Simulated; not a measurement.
# The iodine atom (doublet): density functionals in def2-TZVPP

Aim: run the iodine atom (doublet) with a set of functionals in one basis and compare levels, spin and time.

The runs use an electronic-structure code, Gaussian basis; def2-TZVPP, all electrons in the functionals, frozen cores in the correlation of double hybrids and RPA.

The runs, in order: SPW92, PBE, BLYP, revPBE, r2SCAN, B97M-V, PBE0, B3LYP, r2SCANh, r2SCAN0, BHLYP, CAM-B3LYP, wB97X-V, wB97M-V, HSE06, B2PLYP, PBE-QIDH, RPA-PBE.

## Step 1: The atom

A free atom, in its lowest state of this spin that the program finds. No spin-orbit coupling is included. Elements past krypton take def2 core potentials.

1 atom, charge 0, spin multiplicity 2.

No dispersion term is added; B97M-V, wB97X-V, wB97M-V hold VV10 nonlocal correlation. B3LYP takes the VWN-RPA correlation. HSE06 is the plane-wave form.

## Step 2: SPW92 (unrestricted)

The input, in.yaml:

```yaml
crystal:
  periodic: [false, false, false]
  atoms:
    - {symbol: I, position_ang: [0.000000, 0.000000, 0.000000]}
basis:
  gaussian: {orbitals: def2-TZVPP}
magnetization: {spin_polarized: true, initial_magnetization: 1}
hamiltonian: {xc: {name: SPW92}}
```

Run with:

```sh
$ dft run in.yaml --threads 1 --pin off --events-out ev --progress --plain --max-ram 2393MiB
```

The log of the run:

```text
Functional definition: SPW92
  name "SPW92"
  cite "Dirac, Proc. Camb. Phil. Soc. 26, 376 (1930) doi:10.1017/S0305004100016108"
  cite "Slater, Phys. Rev. 81, 385 (1951) doi:10.1103/PhysRev.81.385"
  cite "Perdew & Wang, Phys. Rev. B 45, 13244 (1992) doi:10.1103/PhysRevB.45.13244"
  exchange = slater_x
  correlation = pw_c
339 factors; their error is unknown
mean field evaluation 1: about -8088.4832 eV, gradient 4.7e0 eV
mean field evaluation 2: about -8088.3200 eV, gradient 7.3e0 eV
mean field evaluation 4: about -8088.4985 eV, gradient 4.1e0 eV
mean field evaluation 8: about -8088.4959 eV, gradient 4.2e0 eV
mean field evaluation 16: about -8088.4832 eV, gradient 4.7e0 eV
mean field evaluation 32: about -8088.5891 eV, gradient 1.7e-4 eV
mean field -8088.58307969 eV, -297.2499455401 hartree, gradient 5.3e-6 eV, S^2 0.751073; 1 other end points of the search recorded, 0 dependent functions left out
reference -8088.58309919 eV, -297.2499462568 hartree; 13, 12 occupied and 37, 38 virtual orbitals, 339 factors
Total energy: -8088.58309919 eV, -297.2499462568 hartree
```

Run time: 0.66 s. Hardware: 1 thread of Arm Neoverse V2, shared host.

From the report: ⟨S²⟩ of the determinant 0.751 (pure doublet: 0.75).

## Step 3: PBE (unrestricted)

Changes to in.yaml since step 2:

```diff
@@ -7,2 +7,3 @@
 magnetization: {spin_polarized: true, initial_magnetization: 1}
-hamiltonian: {xc: {name: SPW92}}
+hamiltonian: {xc: {name: PBE}}
+output: {orbitals: {seedname: orbitals}}
```

Launched as before.

The log of the run:

```text
Functional definition: PBE
  name "PBE"
  cite "Perdew, Burke & Ernzerhof, Phys. Rev. Lett. 77, 3865 (1996) doi:10.1103/PhysRevLett.77.3865"
  parent pbe
  parameter kappa = 0.804
  parameter beta = 0.06672455060314922
  exchange = pbe_x(kappa = kappa, mu = beta*pi^2/3)
  correlation = pbe_c(beta = beta)
339 factors; their error is unknown
mean field evaluation 1: about -8099.7903 eV, gradient 4.2e0 eV
mean field evaluation 2: about -8099.6181 eV, gradient 7.2e0 eV
mean field evaluation 4: about -8099.8798 eV, gradient 1.8e0 eV
mean field evaluation 8: about -8099.8902 eV, gradient 1.2e-1 eV
mean field evaluation 16: about -8099.8903 eV, gradient 8.6e-6 eV
mean field evaluation 32: about -8099.8903 eV, gradient 2.0e-3 eV
mean field -8099.89028031 eV, -297.6654774984 hartree, gradient 7.8e-7 eV, S^2 0.752285; 2 other end points of the search recorded, 0 dependent functions left out
reference -8099.89030136 eV, -297.6654782720 hartree; 13, 12 occupied and 37, 38 virtual orbitals, 339 factors
Total energy: -8099.89030136 eV, -297.6654782720 hartree
```

Wall time 1.2 s (1 thread of Arm Neoverse V2, shared host).

From the report: ⟨S²⟩ of the determinant 0.752 (pure doublet: 0.75).

## Step 4: BLYP (unrestricted)

Changes to in.yaml since step 3:

```diff
@@ -7,3 +7,2 @@
 magnetization: {spin_polarized: true, initial_magnetization: 1}
-hamiltonian: {xc: {name: PBE}}
-output: {orbitals: {seedname: orbitals}}
+hamiltonian: {xc: {name: BLYP}}
```

Same command.

The log of the run:

```text
Functional definition: BLYP
  name "BLYP"
  cite "Becke, Phys. Rev. A 38, 3098 (1988) doi:10.1103/PhysRevA.38.3098"
  cite "Lee, Yang & Parr, Phys. Rev. B 37, 785 (1988) doi:10.1103/PhysRevB.37.785"
  parameter beta = 0.0042
  parameter a = 0.04918
  parameter b = 0.132
  parameter c = 0.2533
  parameter d = 0.349
  exchange = b88_x(beta = beta)
  correlation = lyp_c(a = a, b = b, c = c, d = d)
339 factors; their error is unknown
mean field evaluation 1: about -8098.7885 eV, gradient 4.2e0 eV
mean field evaluation 2: about -8098.6212 eV, gradient 7.2e0 eV
mean field evaluation 4: about -8098.8588 eV, gradient 2.5e0 eV
mean field evaluation 8: about -8098.8590 eV, gradient 2.5e0 eV
mean field evaluation 16: about -8098.6702 eV, gradient 6.3e0 eV
mean field -8098.88687921 eV, -297.6286031882 hartree, gradient 4.4e-6 eV, S^2 0.751645; 1 other end points of the search recorded, 0 dependent functions left out
reference -8098.88707184 eV, -297.6286102671 hartree; 13, 12 occupied and 37, 38 virtual orbitals, 339 factors
Total energy: -8098.88707184 eV, -297.6286102671 hartree
```

It took 1.1 s on 1 thread of Arm Neoverse V2, shared host.

From the report: ⟨S²⟩ of the determinant 0.752 (pure doublet: 0.75).

## Step 5: revPBE (unrestricted)

Changes to in.yaml since step 4:

```diff
@@ -7,2 +7,2 @@
 magnetization: {spin_polarized: true, initial_magnetization: 1}
-hamiltonian: {xc: {name: BLYP}}
+hamiltonian: {xc: {name: revPBE}}
```

The command is unchanged.

The log of the run:

```text
Functional definition: revPBE
  name "revPBE"
  cite "Zhang & Yang, Phys. Rev. Lett. 80, 890 (1998) doi:10.1103/PhysRevLett.80.890"
  cite "Perdew, Burke & Ernzerhof, Phys. Rev. Lett. 77, 3865 (1996) doi:10.1103/PhysRevLett.77.3865"
  parameter kappa = 1.245
  parameter beta = 0.06672455060314922
  exchange = pbe_x(kappa = kappa, mu = beta*pi^2/3)
  correlation = pbe_c(beta = beta)
339 factors; their error is unknown
mean field evaluation 1: about -8101.3441 eV, gradient 4.2e0 eV
mean field evaluation 2: about -8101.1730 eV, gradient 7.2e0 eV
mean field evaluation 4: about -8101.4343 eV, gradient 1.8e0 eV
mean field evaluation 8: about -8101.4454 eV, gradient 1.3e-1 eV
mean field evaluation 16: about -8101.4454 eV, gradient 9.5e-6 eV
mean field evaluation 32: about -8101.2105 eV, gradient 5.9e0 eV
mean field -8101.44543304 eV, -297.7226283072 hartree, gradient 3.8e-6 eV, S^2 0.752677; 2 other end points of the search recorded, 0 dependent functions left out
reference -8101.44545921 eV, -297.7226292689 hartree; 13, 12 occupied and 37, 38 virtual orbitals, 339 factors
Total energy: -8101.44545921 eV, -297.7226292689 hartree
```

Run time: 1.2 s. Hardware: 1 thread of Arm Neoverse V2, shared host.

From the report: ⟨S²⟩ of the determinant 0.753 (pure doublet: 0.75).

## Step 6: r2SCAN (unrestricted)

Changes to in.yaml since step 5:

```diff
@@ -7,2 +7,2 @@
 magnetization: {spin_polarized: true, initial_magnetization: 1}
-hamiltonian: {xc: {name: revPBE}}
+hamiltonian: {xc: {name: r2SCAN}}
```

The command is unchanged.

The log of the run:

```text
Functional definition: r2SCAN
  name "r2SCAN"
  cite "Furness, Kaplan, Ning, Perdew & Sun, J. Phys. Chem. Lett. 11, 8208 (2020) doi:10.1021/acs.jpclett.0c02405"
  cite "Furness, Kaplan, Ning, Perdew & Sun, J. Phys. Chem. Lett. 11, 9248 (2020) doi:10.1021/acs.jpclett.0c03077"
  parent r2scan
  parameter k0 = 0.174
  parameter k1 = 0.065
  parameter a1 = 4.9479
  exchange = r2scan_x(k0 = k0, k1 = k1, a1 = a1)
  correlation = r2scan_c
339 factors; their error is unknown
mean field evaluation 1: about -8103.3092 eV, gradient 4.3e0 eV
mean field evaluation 2: about -8103.4137 eV, gradient 1.7e0 eV
mean field evaluation 4: about -8103.4252 eV, gradient 9.6e-2 eV
mean field evaluation 8: about -8103.4169 eV, gradient 2.2e-3 eV
mean field evaluation 16: about -8103.4168 eV, gradient 2.1e-1 eV
mean field evaluation 32: about -8103.4241 eV, gradient 5.4e-4 eV
mean field -8103.41692950 eV, -297.7950794657 hartree, gradient 1.2e-5 eV, S^2 0.754484; 5 other end points of the search recorded, 0 dependent functions left out
reference -8103.41693790 eV, -297.7950797746 hartree; 13, 12 occupied and 37, 38 virtual orbitals, 339 factors
Total energy: -8103.41693790 eV, -297.7950797746 hartree
```

Run time: 4 s. Hardware: 1 thread of Arm Neoverse V2, shared host.

From the report: ⟨S²⟩ of the determinant 0.754 (pure doublet: 0.75).

## Step 7: B97M-V (unrestricted)

Changes to in.yaml since step 6:

```diff
@@ -7,2 +7,2 @@
 magnetization: {spin_polarized: true, initial_magnetization: 1}
-hamiltonian: {xc: {name: r2SCAN}}
+hamiltonian: {xc: {name: B97M-V}}
```

Same command.

The log of the run (excerpt; [...] marks lines left out):

```text
Functional definition: B97M-V
  name "B97M-V"
  cite "Mardirossian & Head-Gordon, J. Chem. Phys. 142, 074111 (2015) doi:10.1063/1.4907719"
  cite "Becke, J. Chem. Phys. 107, 8554 (1997) doi:10.1063/1.475007"
  cite "Vydrov & Van Voorhis, J. Chem. Phys. 133, 244103 (2010) doi:10.1063/1.3521275"
  # Of w^i u^j: cxij and so on, Table III.
[...]
  gx(w, u) = cx00 + cx01*u + cx02*u^2 + (cx10 + cx11*u)*w
  gss(w, u) = css00 + css02*u^2 + css10*w + (css32*w^3 + css42*w^4)*u^2
  gos(w, u) = cos00 + cos01*u + cos03*u^3 + cos10*w + cos32*w^3*u^2
[...]
      + integral(e_c_pw_mod_opposite_spin*gos(b97_w_opposite, b97_u_opposite)) + vv10(b, c)
339 factors; their error is unknown
[...]
mean field -8099.87285369 eV, -297.6648370822 hartree, gradient 2.9e-5 eV, S^2 0.754398; 2 other end points of the search recorded, 0 dependent functions left out
reference -8099.87288512 eV, -297.6648382371 hartree; 13, 12 occupied and 37, 38 virtual orbitals, 339 factors
Total energy: -8099.87288512 eV, -297.6648382371 hartree
```

Run time: 5 s. Hardware: 1 thread of Arm Neoverse V2, shared host.

From the report: ⟨S²⟩ of the determinant 0.754 (pure doublet: 0.75).

## Step 8: PBE0 (unrestricted)

Changes to in.yaml since step 7:

```diff
@@ -7,2 +7,3 @@
 magnetization: {spin_polarized: true, initial_magnetization: 1}
-hamiltonian: {xc: {name: B97M-V}}
+hamiltonian: {xc: {name: PBE0}}
+output: {orbitals: {seedname: orbitals}}
```

Same command.

The log of the run:

```text
Functional definition: PBE0
  name "PBE0"
  cite "Adamo & Barone, J. Chem. Phys. 110, 6158 (1999) doi:10.1063/1.478522"
  cite "Perdew, Burke & Ernzerhof, Phys. Rev. Lett. 77, 3865 (1996) doi:10.1103/PhysRevLett.77.3865"
  parent pbe
  parameter a = 0.25
  parameter kappa = 0.804
  parameter beta = 0.06672455060314922
  exchange = (1 - a)*pbe_x(kappa = kappa, mu = beta*pi^2/3) + a*exact_x
  correlation = pbe_c(beta = beta)
390 factors; their error is unknown
mean field evaluation 1: about -8100.2559 eV, gradient 3.9e0 eV
mean field evaluation 2: about -8100.3429 eV, gradient 9.7e-1 eV
mean field evaluation 4: about -8100.3475 eV, gradient 1.2e-1 eV
mean field evaluation 8: about -8100.6425 eV, gradient 2.3e-3 eV
mean field -8100.64251047 eV, -297.6931214469 hartree, gradient 1.4e-5 eV, S^2 0.753379; 0 other end points of the search recorded, 0 dependent functions left out
reference -8100.64252624 eV, -297.6931220267 hartree; 13, 12 occupied and 37, 38 virtual orbitals, 390 factors
Total energy: -8100.64252624 eV, -297.6931220267 hartree
```

It took 0.6 s on 1 thread of Arm Neoverse V2, shared host.

From the report: ⟨S²⟩ of the determinant 0.753 (pure doublet: 0.75).

## Step 9: B3LYP (unrestricted)

Changes to in.yaml since step 8:

```diff
@@ -7,3 +7,2 @@
 magnetization: {spin_polarized: true, initial_magnetization: 1}
-hamiltonian: {xc: {name: PBE0}}
-output: {orbitals: {seedname: orbitals}}
+hamiltonian: {xc: {name: B3LYP}}
```

The command is unchanged.

The log of the run (excerpt; [...] marks lines left out):

```text
Functional definition: B3LYP
  name "B3LYP"
  cite "Stephens, Devlin, Chabalowski & Frisch, J. Phys. Chem. 98, 11623 (1994) doi:10.1021/j100096a001"
  cite "Becke, Phys. Rev. A 38, 3098 (1988) doi:10.1103/PhysRevA.38.3098"
  cite "Lee, Yang & Parr, Phys. Rev. B 37, 785 (1988) doi:10.1103/PhysRevB.37.785"
  cite "Vosko, Wilk & Nusair, Can. J. Phys. 58, 1200 (1980) doi:10.1139/p80-159"
[...]
383 factors; their error is unknown
[...]
mean field -8102.96234870 eV, -297.7783739294 hartree, gradient 5.6e-5 eV, S^2 0.752297; 1 other end points of the search recorded, 0 dependent functions left out
reference -8102.96249125 eV, -297.7783791682 hartree; 13, 12 occupied and 37, 38 virtual orbitals, 383 factors
Total energy: -8102.96249125 eV, -297.7783791682 hartree
```

It took 1.1 s on 1 thread of Arm Neoverse V2, shared host.

From the report: ⟨S²⟩ of the determinant 0.752 (pure doublet: 0.75).

## Step 10: r2SCANh (unrestricted)

Changes to in.yaml since step 9:

```diff
@@ -7,2 +7,2 @@
 magnetization: {spin_polarized: true, initial_magnetization: 1}
-hamiltonian: {xc: {name: B3LYP}}
+hamiltonian: {xc: {name: r2SCANh}}
```

Same command.

The log of the run (excerpt; [...] marks lines left out):

```text
Functional definition: r2SCANh
  name "r2SCANh"
  cite "Bursch, Neugebauer, Ehlert & Grimme, J. Chem. Phys. 156, 134105 (2022) doi:10.1063/5.0086040"
  cite "Furness, Kaplan, Ning, Perdew & Sun, J. Phys. Chem. Lett. 11, 8208 (2020) doi:10.1021/acs.jpclett.0c02405"
  cite "Furness, Kaplan, Ning, Perdew & Sun, J. Phys. Chem. Lett. 11, 9248 (2020) doi:10.1021/acs.jpclett.0c03077"
  parent r2scan
[...]
339 factors; their error is unknown
[...]
mean field -8103.16457161 eV, -297.7858054843 hartree, gradient 7.9e-6 eV, S^2 0.754736; 1 other end points of the search recorded, 0 dependent functions left out
reference -8103.16457930 eV, -297.7858057669 hartree; 13, 12 occupied and 37, 38 virtual orbitals, 339 factors
Total energy: -8103.16457930 eV, -297.7858057669 hartree
```

Wall time 2.6 s (1 thread of Arm Neoverse V2, shared host).

From the report: ⟨S²⟩ of the determinant 0.755 (pure doublet: 0.75).

(Continued in part 2 of 2.)
